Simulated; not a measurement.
# InSe: response properties, part 2 of 4

This session takes InSe and sets out to derive Grüneisen parameters and follow cell and modes under pressure.

DFT LDA, scalar-relativistic, plane waves, PAW. Earlier steps stand in the parts before.

**3. The cell under 8 GPa**

A COD entry behind a cell of this session may itself be a prediction, so a difference from it is no test against experiment.

What is minimised here is the enthalpy; the energy can go up as the cell is squeezed.

input.yaml

```yaml
crystal:
  lattice:
    - [1.9866734633, 1.1470064589, 8.1297930932]
    - [-1.9866734633, 1.1470064589, 8.1297930932]
    - [0.0, -2.2940129177, 8.1297930932]
  atoms:
    - { symbol: In, position: [-0.0001057046, -0.0001057046, -0.0001057046] }
    - { symbol: In, position: [0.1123249906, 0.1123249906, 0.1123249906] }
    - { symbol: Se, position: [0.6145725443, 0.6145725443, 0.6145725443] }
    - { symbol: Se, position: [0.8309081696, 0.8309081696, 0.8309081696] }
basis:
  ecutwfc: 420
kpoints:
  mp_grid: { grid: [12, 12, 12] }
hamiltonian:
  xc: lda
scf:
  occupations: { method: gaussian, width: 0.01 }
output:
  forces: true
  stress: true
  eigenvalues: true
relax:
  adjacent_minimum: "off"
  f_tol: 0.001
  max_steps: 60
  cell: { stress_tol: 0.02, p_target: 8.0 }
```

On the command line:

```sh
$ dft run input.yaml --threads 2 --pin off --max-ram 6144MiB --backend cpu --events-out ev --progress --plain --runs-dir out
```

The program printed:

```text
Warning: RAYON_NUM_THREADS=2 ignored (pool sized by the plan → 2); use --threads N
basis.fft_grid_basis auto: the FFT boxes are laid along the combinations [[1, 0, -1], [0, 1, -1], [0, 0, 1]] of the cell's own vectors, 3.973, 3.973 and 8.447 Å long. The dense box has 27×27×60 points. Along the cell's own vectors, as sized, it would have 60×60×60, 4.94 times as many. Of the 6 symmetry operations that the crystal satisfies within crystal.symmetry.tolerance (time reversal apart; of a slab, those that keep its plane) the dense box along the cell's own vectors carries 6, and the one as laid loses 4 of those. basis.fft_grid_basis: typed keeps the cell's own vectors: state it where this run's energies or levels are differenced outside the engine with another run's, or held beside a run that keeps those vectors.
Engine: dft, x86_64-unknown-linux-gnu
Pseudopotentials: kind: paw
Pseudopotential: In, paw, valence charge 13, recommended cutoff 420 eV (normal), In.paw
Pseudopotential: Se, paw, valence charge 16, recommended cutoff 420 eV (normal), Se.paw
Functional definition: SPW92
  exchange = slater_x
  correlation = pw_c
Crystal: 4 atoms, lattice volume = 111.153 Å³
Basis set: ecut = 420 eV, 2193 PW (Γ), FFT grids on a1−a3, a2−a3, a3
Bands: 35, of which v1, the nominal top of the filled ones, is band 29 counted from 1 (28 counted from 0)
Symmetry: 6 space group operations
Space group: R3m (ITA 160), of the structure as read, at distance tolerance 4.8e-5 Å
k-points: 189 of 1728 (time reversal used)
Non-local potential: In, projectors of the file, l = 0: 2, l = 1: 2, l = 2: 2, l = 3: 2
Non-local potential: Se, projectors of the file, l = 0: 2, l = 1: 2, l = 2: 3, l = 3: 1
PAW form: soft (Blöchl's): semilocal exchange-correlation on the pseudo side does not see the compensation charge
PAW frozen core: In, regenerated for the run's functional, and the local potential with it (the file was generated under x = pbe(κ = 0.804, μ = 0.2195149727645171), c = pbe(β = 0.06672455060314922))
PAW frozen core: Se, regenerated for the run's functional, and the local potential with it (the file was generated under x = pbe(κ = 0.804, μ = 0.2195149727645171), c = pbe(β = 0.06672455060314922))
PAW one-centre angular grid: In, 590 points (default); XC on 64 Gauss nodes
PAW one-centre angular grid: Se, 590 points (default); XC on 64 Gauss nodes
Initial density: superposition of atomic densities (neutral atoms: chi_scale 0, normalization atom), corrected by the library's trained network
Initial wavefunctions: pseudopotential atomic-orbital guess
Functional: x = slater, c = lda
SCF iter   1: F=—  HF=-21682.768408 eV  |F-HF|=—  |Δ(HF+E_count)|=         —  Δρ=6.95e-3  dr2=5.78e-2  ethr=1.77e-3  ⟨swp⟩=7.0  Hψ=29013  notcnv=0
preconditioner: auto → Resta (q_TF=auto, 2.448 Å⁻¹)  ε∞=3.4  [insulator: Δε(μ)=0.178 eV  Ē_g=13.931 eV  σ=0.010 eV  W_gap=1.00  n_scr=30 (ndim 8)  ℏωp=21.7 eV  f_vac=0.063  D(μ)=0.00/eV (n_scr^D=0)  ε∞_Penn≈3.4]
SCF iter   2: F=—  HF=-21682.753980 eV  |F-HF|=—  |Δ(HF+E_count)|=   1.44e-2  Δρ=2.91e-3  dr2=5.18e-3  ethr=9.97e-5  ⟨swp⟩=3.9  Hψ=12863  notcnv=0  defer=221
SCF iter   3: F=—  HF=-21682.752853 eV  |F-HF|=—  |Δ(HF+E_count)|=   1.13e-3  Δρ=9.38e-4  dr2=7.47e-4  ethr=8.94e-6  ⟨swp⟩=2.0  Hψ=10898  notcnv=0  defer=221
SCF iter   4: F=—  HF=-21682.752758 eV  |F-HF|=—  |Δ(HF+E_count)|=   9.52e-5  Δρ=2.40e-4  dr2=6.06e-5  ethr=1.29e-6  ⟨swp⟩=2.0  Hψ=8027  notcnv=0  defer=221
SCF iter   5: F=—  HF=-21682.752758 eV  |F-HF|=—  |Δ(HF+E_count)|=   6.09e-7  Δρ=4.67e-5  dr2=2.45e-6  ethr=1.04e-7  ⟨swp⟩=2.9  Hψ=11300  notcnv=0  defer=221
SCF iter   6: F=—  HF=-21682.752759 eV  |F-HF|=—  |Δ(HF+E_count)|=   8.16e-7  Δρ=9.46e-6  dr2=1.39e-7  ethr=4.23e-9  ⟨swp⟩=2.0  Hψ=11613  notcnv=0  defer=221
SCF iter   7: F=-21682.752759 eV  HF=-21682.752759 eV  |F-HF|=9.17e-10  |Δ(HF+E_count)|=   3.25e-8  Δρ=3.77e-6  dr2=2.15e-8  ethr=1.72e-10  ⟨swp⟩=8.9  Hψ=28127  notcnv=0
SCF 1 converged in 7 iterations: F = -21682.752759 eV  dr2 = 2.15e-8
relax step   1: F+E_penalty+E_count = -21682.75275912 eV  Δ(F+E_penalty+E_count) = +0.000e0 eV  max|allowed force component| = 4.740e-5 eV/Å  Δτ_max = 0.0000 Å  P = -0.000 GPa  Ω = 111.153 Å³  (7 SCF iters, dr2 threshold 1.00e-7 eV, accepted)
Crystal: 4 atoms, lattice volume = 96.068 Å³
Basis set: ecut = 420 eV, 1909 PW (Γ), FFT grids on a1−a3, a2−a3, a3
Initial density: handed on by an earlier stage of this run
Initial wavefunctions: those handed on with the density
iter 1 solved again at ethr=1.03e-3 eV; its pass at ethr=3.10e-3 eV (dr2=5.95e-1 eV) is discarded
SCF iter   1: F=—  HF=-21682.551873 eV  |F-HF|=—  |Δ(HF+E_count)|=         —  Δρ=1.09e-2  dr2=5.96e-1  ethr=1.03e-3  ⟨swp⟩=1.1  Hψ=33557  notcnv=0
preconditioner: auto → Resta (q_TF=auto, 2.508 Å⁻¹)  ε∞=3.6  [insulator: Δε(μ)=0.541 eV  Ē_g=14.550 eV  σ=0.010 eV  W_gap=1.00  n_scr=30 (ndim 8)  ℏωp=23.4 eV  f_vac=0.015  D(μ)=0.00/eV (n_scr^D=0)  ε∞_Penn≈3.6]
SCF iter   2: F=—  HF=-21682.440002 eV  |F-HF|=—  |Δ(HF+E_count)|=   1.12e-1  Δρ=4.40e-3  dr2=1.72e-2  ethr=1.03e-3  ⟨swp⟩=3.0  Hψ=9066  notcnv=0  defer=1
SCF iter   3: F=—  HF=-21682.435267 eV  |F-HF|=—  |Δ(HF+E_count)|=   4.73e-3  Δρ=2.12e-3  dr2=3.88e-3  ethr=2.97e-5  ⟨swp⟩=3.3  Hψ=14215  notcnv=0  defer=153
SCF iter   4: F=—  HF=-21682.434548 eV  |F-HF|=—  |Δ(HF+E_count)|=   7.19e-4  Δρ=5.40e-4  dr2=3.57e-4  ethr=6.69e-6  ⟨swp⟩=3.1  Hψ=12959  notcnv=0  defer=157
SCF iter   5: F=—  HF=-21682.434497 eV  |F-HF|=—  |Δ(HF+E_count)|=   5.08e-5  Δρ=1.75e-4  dr2=3.10e-5  ethr=6.16e-7  ⟨swp⟩=2.0  Hψ=12146  notcnv=0  defer=157
SCF iter   6: F=—  HF=-21682.434501 eV  |F-HF|=—  |Δ(HF+E_count)|=   3.80e-6  Δρ=4.19e-5  dr2=1.82e-6  ethr=5.35e-8  ⟨swp⟩=2.1  Hψ=8019  notcnv=0  defer=157
SCF iter   7: F=-21682.434502 eV  HF=-21682.434502 eV  |F-HF|=1.42e-8  |Δ(HF+E_count)|=   1.17e-6  Δρ=1.09e-5  dr2=1.22e-7  ethr=6.90e-10  ⟨swp⟩=8.6  Hψ=28793  notcnv=0
SCF 2 converged in 7 iterations: F = -21682.434502 eV  dr2 = 1.22e-7
relax step   2: F+E_penalty+E_count = -21682.43450225 eV  Δ(F+E_penalty+E_count) = +3.183e-1 eV  max|allowed force component| = 3.583e-1 eV/Å  Δτ_max = 0.0983 Å  P = +8.543 GPa  Ω = 96.068 Å³  energy of the carried Pulay correction = +2.895e-3 eV  (7 SCF iters, dr2 threshold 4.00e-7 eV, accepted)
Crystal: 4 atoms, lattice volume = 93.536 Å³
Basis set: ecut = 420 eV, 1813 PW (Γ), FFT grids on a1−a3, a2−a3, a3
iter 1 solved again at ethr=1.82e-4 eV; its pass at ethr=3.10e-3 eV (dr2=1.06e-1 eV) is discarded
SCF iter   1: F=—  HF=-21682.318986 eV  |F-HF|=—  |Δ(HF+E_count)|=         —  Δρ=1.20e-2  dr2=1.06e-1  ethr=1.82e-4  ⟨swp⟩=1.8  Hψ=34070  notcnv=0
preconditioner: auto → Resta (q_TF=auto, 2.519 Å⁻¹)  ε∞=3.7  [insulator: Δε(μ)=0.537 eV  Ē_g=14.442 eV  σ=0.010 eV  W_gap=1.00  n_scr=30 (ndim 8)  ℏωp=23.7 eV  f_vac=0.022  D(μ)=0.00/eV (n_scr^D=0)  ε∞_Penn≈3.7]
SCF iter   2: F=—  HF=-21682.286580 eV  |F-HF|=—  |Δ(HF+E_count)|=   3.24e-2  Δρ=5.34e-3  dr2=1.36e-2  ethr=1.82e-4  ⟨swp⟩=3.7  Hψ=12461  notcnv=0
SCF iter   3: F=—  HF=-21682.282793 eV  |F-HF|=—  |Δ(HF+E_count)|=   3.79e-3  Δρ=1.18e-3  dr2=9.48e-4  ethr=2.34e-5  ⟨swp⟩=3.0  Hψ=14325  notcnv=0
SCF iter   4: F=—  HF=-21682.282993 eV  |F-HF|=—  |Δ(HF+E_count)|=   1.99e-4  Δρ=4.26e-4  dr2=1.46e-4  ethr=1.63e-6  ⟨swp⟩=2.3  Hψ=13290  notcnv=0
SCF iter   5: F=—  HF=-21682.283018 eV  |F-HF|=—  |Δ(HF+E_count)|=   2.49e-5  Δρ=9.22e-5  dr2=8.61e-6  ethr=2.52e-7  ⟨swp⟩=2.0  Hψ=12155  notcnv=0
SCF iter   6: F=—  HF=-21682.283016 eV  |F-HF|=—  |Δ(HF+E_count)|=   1.80e-6  Δρ=2.76e-5  dr2=1.21e-6  ethr=1.48e-8  ⟨swp⟩=2.0  Hψ=12040  notcnv=0
SCF iter   7: F=-21682.283016 eV  HF=-21682.283016 eV  |F-HF|=4.65e-8  |Δ(HF+E_count)|=   3.23e-7  Δρ=9.84e-6  dr2=1.10e-7  ethr=6.90e-10  ⟨swp⟩=6.0  Hψ=29179  notcnv=0
SCF 3 converged in 7 iterations: F = -21682.283016 eV  dr2 = 1.10e-7
relax step   3: F+E_penalty+E_count = -21682.28301623 eV  Δ(F+E_penalty+E_count) = +1.515e-1 eV  max|allowed force component| = 5.197e-1 eV/Å  Δτ_max = 0.1586 Å  P = +8.880 GPa  Ω = 93.536 Å³  energy of the carried Pulay correction = +3.426e-3 eV  (7 SCF iters, dr2 threshold 4.00e-7 eV, rejected (line search))
[... 16 lines left out ...]
relax step   4: F+E_penalty+E_count = -21682.42094364 eV  Δ(F+E_penalty+E_count) = +1.356e-2 eV  max|allowed force component| = 1.092e-1 eV/Å  Δτ_max = 0.0680 Å  P = +7.828 GPa  Ω = 95.302 Å³  energy of the carried Pulay correction = +3.053e-3 eV  (11 SCF iters, accepted)
[... 10 lines left out ...]
relax step   5: F+E_penalty+E_count = -21682.43457888 eV  Δ(F+E_penalty+E_count) = -1.364e-2 eV  max|allowed force component| = 5.201e-3 eV/Å  Δτ_max = 0.0180 Å  P = +7.947 GPa  Ω = 95.473 Å³  energy of the carried Pulay correction = +3.019e-3 eV  (5 SCF iters, dr2 threshold 4.00e-7 eV, accepted)
[... 9 lines left out ...]
relax step   6: F+E_penalty+E_count = -21682.43096832 eV  Δ(F+E_penalty+E_count) = +3.611e-3 eV  max|allowed force component| = 1.255e-3 eV/Å  Δτ_max = 0.0012 Å  P = +7.994 GPa  Ω = 95.399 Å³  energy of the carried Pulay correction = +3.034e-3 eV  (5 SCF iters, dr2 threshold 2.04e-8 eV, accepted)
[... 9 lines left out ...]
relax step   7: F+E_penalty+E_count = -21682.43051213 eV  Δ(F+E_penalty+E_count) = +4.562e-4 eV  max|allowed force component| = 1.699e-4 eV/Å  Δτ_max = 0.0002 Å  P = +8.000 GPa  Ω = 95.390 Å³  energy of the carried Pulay correction = +3.036e-3 eV  (5 SCF iters, dr2 threshold 9.84e-11 eV, accepted)
Initial wavefunctions: pseudopotential atomic-orbital guess (no wavefunctions were taken with the density)
iter 1 solved again at ethr=5.41e-8 eV; its pass at ethr=3.10e-3 eV (dr2=3.14e-5 eV) is discarded
SCF iter   1: F=—  HF=-21682.427762 eV  |F-HF|=—  |Δ(HF+E_count)|=         —  Δρ=1.51e-4  dr2=3.40e-6  ethr=5.41e-8  ⟨swp⟩=3.4  Hψ=44809  notcnv=0
SCF iter   2: F=—  HF=-21682.427762 eV  |F-HF|=—  |Δ(HF+E_count)|=   2.49e-7  Δρ=7.76e-5  dr2=1.06e-6  ethr=5.86e-9  ⟨swp⟩=2.1  Hψ=11720  notcnv=0
SCF iter   3: F=—  HF=-21682.427762 eV  |F-HF|=—  |Δ(HF+E_count)|=   2.73e-7  Δρ=2.29e-5  dr2=1.43e-7  ethr=1.83e-9  ⟨swp⟩=2.0  Hψ=10206  notcnv=0
SCF iter   4: F=—  HF=-21682.427762 eV  |F-HF|=—  |Δ(HF+E_count)|=   6.72e-9  Δρ=2.90e-6  dr2=1.65e-8  ethr=2.46e-10  ⟨swp⟩=3.0  Hψ=12093  notcnv=0
SCF iter   5: F=—  HF=-21682.427762 eV  |F-HF|=—  |Δ(HF+E_count)|=   4.59e-9  Δρ=8.00e-7  dr2=2.82e-10  ethr=2.84e-11  ⟨swp⟩=3.0  Hψ=12093  notcnv=0
SCF iter   6: F=—  HF=-21682.427762 eV  |F-HF|=—  |Δ(HF+E_count)|=    0.00e0  Δρ=1.21e-7  dr2=1.72e-11  ethr=1.00e-12  ⟨swp⟩=2.0  Hψ=12088  notcnv=0
SCF iter   7: F=-21682.427762 eV  HF=-21682.427762 eV  |F-HF|=1.09e-11  |Δ(HF+E_count)|=  3.64e-12  Δρ=2.62e-8  dr2=5.92e-13  ethr=1.00e-12  ⟨swp⟩=5.1  Hψ=25176  notcnv=0
SCF 8 converged in 7 iterations: F = -21682.427762 eV  dr2 = 5.92e-13
relax step   8: F+E_penalty+E_count = -21682.42776239 eV  Δ(F+E_penalty+E_count) = +2.750e-3 eV  max|allowed force component| = 7.643e-4 eV/Å  Δτ_max = 0.0000 Å  P = +7.993 GPa  Ω = 95.390 Å³  stress off target by 8.44e-3 GPa  SCF on the basis re-selected at this cell (its energy is not comparable with the rows above)  (7 SCF iters)
basis re-selected at this cell: Δ(F+E_penalty+E_count) = +2.750e-3 eV, ΔP = -0.007 GPa vs the last step (what re-selecting the basis moved, of the pressure what is left beyond the Pulay correction that the steps carried, after the strain that the cell walked since its last selection, with what the two solves' SCF thresholds leave and, on support functions, any second-order correction that the steps lacked; it is no measure of the basis error at this ecutwfc). The dense FFT grid was sized anew with the basis: this SCF ran on 27×27×54 points, the steps before it on 27×27×60, so part of this shift can come from that change (see relax.cell in the input reference). This SCF's stress stands 8.44e-3 GPa from its target on what of the cell is left free (relax.cell.stress_tol is 2.00e-2 GPa) and its largest allowed force component is 7.64e-4 eV/Å (relax.f_tol is 1.00e-3 eV/Å): within both
SCF converged after 7 iterations
Free energy (F): -21682.427762 eV
Harris-Foulkes:  -21682.427762 eV  (|F-HF|=1.09e-11)
Internal energy: -21682.427762 eV  (E = F + TS)
E sigma→0 (E₀):  -21682.427762 eV
Fermi energy:    10.257076 eV
--- Per-component energies (eV) ---
  E_band       = -785.251328
  E_kinetic    = 733.813844
  E_local      = -7245.032969  (includes V_loc(G=0)·N_el)
  E_nonlocal   = -437.969077
  E_hartree    = 3373.691874
  E_xc         = -638.179502
  E_vxc        = -404.191361  (∫ρ·V_xc dr)
  E_paw        = -11684.612309  (= ΣΔE_a)
  E_vpaw       = -179.254376  (= ΣTr[D̂ρ^β])
  E_aug_tail   = -0.001168  (compensation charges beyond the density's cutoff)
  E_ewald      = -5789.142253
  E_core_change = 5.003797  (= ΣΔE_core)
  E_smearing   = -0.000000  (= −TS)
  E_closure    = 0.000000  (closes the sum)
  Σ components = -21682.427762   (vs F -21682.427762, Δ=0.00e0)
--- Forces (eV/Å), atoms counted from 1 ---
  atom   1  In     0.00000000     0.00000000     0.00056182
  atom   2  In    -0.00000000    -0.00000000    -0.00032333
  atom   3  Se     0.00000000    -0.00000000    -0.00076367
  atom   4  Se     0.00000000     0.00000000     0.00052758
  max |Σ_I F_I| component: 2.39e-6 eV/Å
--- Stress (GPa, compression-positive) ---
        7.994393      -0.000000       0.000000
        0.000000       7.994393      -0.000000
        0.000000      -0.000000       7.991562
  P = ⅓ Tr σ = 7.9934 GPa (79.934 kbar)
--- Band table (eV; the first three rows and the last of 189) ---
  k-point 0: bands = ["-38.0317", "-38.0317", "-38.0285", "-38.0285", "-38.0225", "-38.0225", "-38.0202", "-38.0202", "-38.0197", "-38.0166", "-5.3070", "-5.0163", "-5.0163", "-4.8920", "-4.8751", "-4.8751", "-4.8710", "-4.8710", "-4.6708", "-4.6212", "-4.6212", "-3.6972", "2.3101", "6.4045", "7.5796", "8.3279", "8.3279", "8.8560", "8.8560", "12.3492", "12.6687", "14.4352", "14.4993", "14.4993", "15.5510"]
  k-point 1: bands = ["-38.0317", "-38.0316", "-38.0285", "-38.0285", "-38.0225", "-38.0225", "-38.0203", "-38.0202", "-38.0197", "-38.0166", "-5.3091", "-5.1521", "-5.0155", "-4.9355", "-4.8794", "-4.8679", "-4.8634", "-4.6995", "-4.6651", "-4.6223", "-4.5789", "-3.6084", "2.3945", "6.1296", "7.4741", "8.1952", "8.2013", "8.6129", "8.7844", "12.6292", "12.8802", "13.9943", "14.5487", "14.5564", "15.2750"]
  k-point 2: bands = ["-38.0317", "-38.0315", "-38.0286", "-38.0284", "-38.0225", "-38.0224", "-38.0204", "-38.0201", "-38.0196", "-38.0165", "-5.3460", "-5.2473", "-5.0559", "-5.0148", "-4.8895", "-4.8475", "-4.8420", "-4.6970", "-4.6249", "-4.5229", "-4.3437", "-3.3717", "2.6339", "5.4673", "6.7823", "7.8867", "7.8974", "8.5693", "8.6423", "12.4931", "12.7695", "13.9781", "14.2895", "14.6897", "15.5857"]
  k-point 188: bands = ["-38.0317", "-38.0317", "-38.0285", "-38.0285", "-38.0225", "-38.0225", "-38.0202", "-38.0202", "-38.0197", "-38.0166", "-5.3065", "-5.0176", "-5.0176", "-4.9542", "-4.8755", "-4.8755", "-4.8699", "-4.8699", "-4.6205", "-4.6205", "-4.4019", "-3.9809", "3.2124", "4.4140", "8.2534", "8.2534", "8.9547", "8.9547", "9.8298", "10.6059", "12.6381", "14.2625", "14.2625", "15.7933", "15.9007"]
--- Relaxed structure (7 steps of the walk, 6 accepted, 1 SCFs on fresh bases) ---
  F+E_penalty+E_count = -21682.42776239 eV   max|allowed force component| = 7.643e-4 eV/Å   (the final SCF, on the basis selected at the relaxed cell)
  cell:  # Å, volume = 95.3901 Å³
    - [1.8961885704700285, 1.0947649816108633, 7.658607577153014]
    - [-1.8961885704700285, 1.0947649816108633, 7.658607577153014]
    - [1.7926238818799117e-33, -2.1895299631746257, 7.658607577159748]
  atoms:
    - { symbol: In, position: [-0.0013180604651383738, -0.0013180604651383738, -0.0013180604651383716] }
    - { symbol: In, position: [0.11375676901445285, 0.11375676901445285, 0.11375676901445286] }
    - { symbol: Se, position: [0.6076392700370586, 0.6076392700370586, 0.6076392700370585] }
    - { symbol: Se, position: [0.8376220213136271, 0.8376220213136271, 0.8376220213136271] }
```

Run time: 6.2 min. Hardware: 2 threads of Intel Xeon Platinum 8259CL at 2.50GHz (Skylake/Cascade Lake), shared host; peak memory 0.87 GiB.

Step by step:

| step | energy from step 1 (eV/cell) | largest force component (eV/Å) | pressure (GPa) | volume (Å³) |
| --- | --- | --- | --- | --- |
| 1 | 0.0000 | 0.0000 | 0.00 | 111.15 |
| 2 | 0.3183 | 0.3583 | 8.54 | 96.07 |
| 3 | 0.4697 | 0.5197 | 8.88 | 93.54 |
| 4 | 0.3318 | 0.1092 | 7.83 | 95.30 |
| 5 | 0.3182 | 0.0052 | 7.95 | 95.47 |
| 6 | 0.3218 | 0.0013 | 7.99 | 95.40 |
| 7 | 0.3222 | 0.0002 | 8.00 | 95.39 |
| 8 | 0.3250 | 0.0008 | 7.99 | 95.39 |

Step 1 is the start. Step 8 repeats the geometry before it on a plane-wave basis chosen anew for that cell, so its energy need not be comparable with the rows above. Step 3 was tried and not accepted.

Lengths and angles in the start's conventional setting:

«Before» is this run's own start.

|  | before | after | change |
| --- | --- | --- | --- |
| a (Å) | 3.973 | 3.792 | -4.6 % |
| b (Å) | 3.973 | 3.792 | -4.6 % |
| c (Å) | 24.389 | 22.976 | -5.8 % |
| volume (Å³/atom) | 27.79 | 23.85 | -14.2 % |
| shortest distance (Å) | 2.620 | 2.554 | -2.5 % |
| space group (0.01 Å) | R3m | R3m | same |

The run keeps the 6 symmetry operations of the start, so it could not have lowered the symmetry.

**4. Phonons at Γ at 8 GPa**

input.yaml

```yaml
crystal:
  lattice:
    - [1.8961885705, 1.0947649816, 7.6586075772]
    - [-1.8961885705, 1.0947649816, 7.6586075772]
    - [0.0, -2.1895299632, 7.6586075772]
  atoms:
    - { symbol: In, position: [-0.0013180605, -0.0013180605, -0.0013180605] }
    - { symbol: In, position: [0.113756769, 0.113756769, 0.113756769] }
    - { symbol: Se, position: [0.60763927, 0.60763927, 0.60763927] }
    - { symbol: Se, position: [0.8376220213, 0.8376220213, 0.8376220213] }
basis:
  ecutwfc: 420
kpoints:
  mp_grid: { grid: [12, 12, 12] }
hamiltonian:
  xc: lda
scf:
  occupations: { method: fixed }
output:
  eigenvalues: true
phonons:
  method: dfpt
  dielectric: true
  rigid_motions: translations
  eigenvectors: true
```

On the command line:

```sh
$ dft run input.yaml --threads 2 --pin off --max-ram 6144MiB --backend cpu --events-out ev --progress --plain --runs-dir out
```

The program printed:

```text
Warning: RAYON_NUM_THREADS=2 ignored (pool sized by the plan → 2); use --threads N
[... 7 set-up lines as earlier in the session ...]
Crystal: 4 atoms, lattice volume = 95.390 Å³
Basis set: ecut = 420 eV, 1879 PW (Γ), exchange–correlation on 108×108×108 points (8 copies of the dense FFT grid, shifted against one another)
Bands: 35, of which v1, the nominal top of the filled ones, is band 29 counted from 1 (28 counted from 0)
[... 1 set-up line as earlier in the session ...]
k-points: 476 of 1728 (irreducible under 2 space group operations, time reversal used)
[... 10 set-up lines as earlier in the session ...]
SCF iter   1: F=—  HF=-21682.444624 eV  |F-HF|=—  |Δ(HF+E_count)|=         —  Δρ=7.51e-3  dr2=6.12e-2  ethr=1.77e-3  ⟨swp⟩=5.0  Hψ=61318  notcnv=0  defer=1896
preconditioner: auto → Resta (q_TF=auto, 2.511 Å⁻¹)  ε∞=3.7  [insulator: Δε(μ)=0.608 eV  Ē_g=14.359 eV  n_scr=30 (ndim 8)  ℏωp=23.4 eV  f_vac=0.023  ε∞_Penn≈3.7]
SCF iter   2: F=—  HF=-21682.429252 eV  |F-HF|=—  |Δ(HF+E_count)|=   1.54e-2  Δρ=3.18e-3  dr2=5.46e-3  ethr=1.05e-4  ⟨swp⟩=2.7  Hψ=27939  notcnv=0  defer=1890
SCF iter   3: F=—  HF=-21682.427857 eV  |F-HF|=—  |Δ(HF+E_count)|=   1.40e-3  Δρ=9.59e-4  dr2=6.62e-4  ethr=9.41e-6  ⟨swp⟩=2.0  Hψ=26102  notcnv=0  defer=1904
SCF iter   4: F=—  HF=-21682.427731 eV  |F-HF|=—  |Δ(HF+E_count)|=   1.26e-4  Δρ=2.68e-4  dr2=5.13e-5  ethr=1.14e-6  ⟨swp⟩=2.7  Hψ=27677  notcnv=0  defer=1904
SCF iter   5: F=—  HF=-21682.427724 eV  |F-HF|=—  |Δ(HF+E_count)|=   7.06e-6  Δρ=4.81e-5  dr2=2.11e-6  ethr=8.85e-8  ⟨swp⟩=2.0  Hψ=29910  notcnv=0  defer=555
SCF iter   6: F=—  HF=-21682.427763 eV  |F-HF|=—  |Δ(HF+E_count)|=   3.90e-5  Δρ=1.52e-5  dr2=2.39e-7  ethr=3.64e-9  ⟨swp⟩=2.0  Hψ=29917  notcnv=0  defer=554
SCF iter   7: F=—  HF=-21682.427763 eV  |F-HF|=—  |Δ(HF+E_count)|=   1.49e-8  Δρ=4.22e-6  dr2=2.20e-8  ethr=4.13e-10  ⟨swp⟩=2.0  Hψ=29872  notcnv=0  defer=554
SCF iter   8: F=—  HF=-21682.427763 eV  |F-HF|=—  |Δ(HF+E_count)|=   4.07e-9  Δρ=1.03e-6  dr2=1.23e-9  ethr=3.79e-11  ⟨swp⟩=2.0  Hψ=19669  notcnv=0  defer=554
SCF iter   9: F=-21682.427763 eV  HF=-21682.427763 eV  |F-HF|=4.00e-11  |Δ(HF+E_count)|=  1.13e-10  Δρ=2.78e-7  dr2=8.15e-11  ethr=1.00e-12  ⟨swp⟩=12.0  Hψ=103807  notcnv=0
SCF 1 converged in 9 iterations: F = -21682.427763 eV  dr2 = 8.15e-11
NSCF: frozen V_eff on 21 k-points
DFPT response loops at Γ: preconditioner auto → Resta (q_TF=auto, 2.511 Å⁻¹)  ε∞=9.5 (no band partly filled); β = 1.00, the filter's whole step (`scf.mixing.beta` (0.50) is not read by the response loops at its default; to damp them type it under 1.00, their step now; it binds the ground state too); Broyden in place of MSR1
the response loops of the zone centre start from zero, take more passes and end by a threshold: the memory limit or budget leaves too little room for the subspace of the ground state's own states beside the solves, or none could be made (phonons.method)
```

It took 9 min on 2 threads of Intel Xeon Platinum 8259CL at 2.50GHz (Skylake/Cascade Lake), shared host.

Time ran out before the run ended; nothing from it is used below.

(Continued in part 3 of 4.)
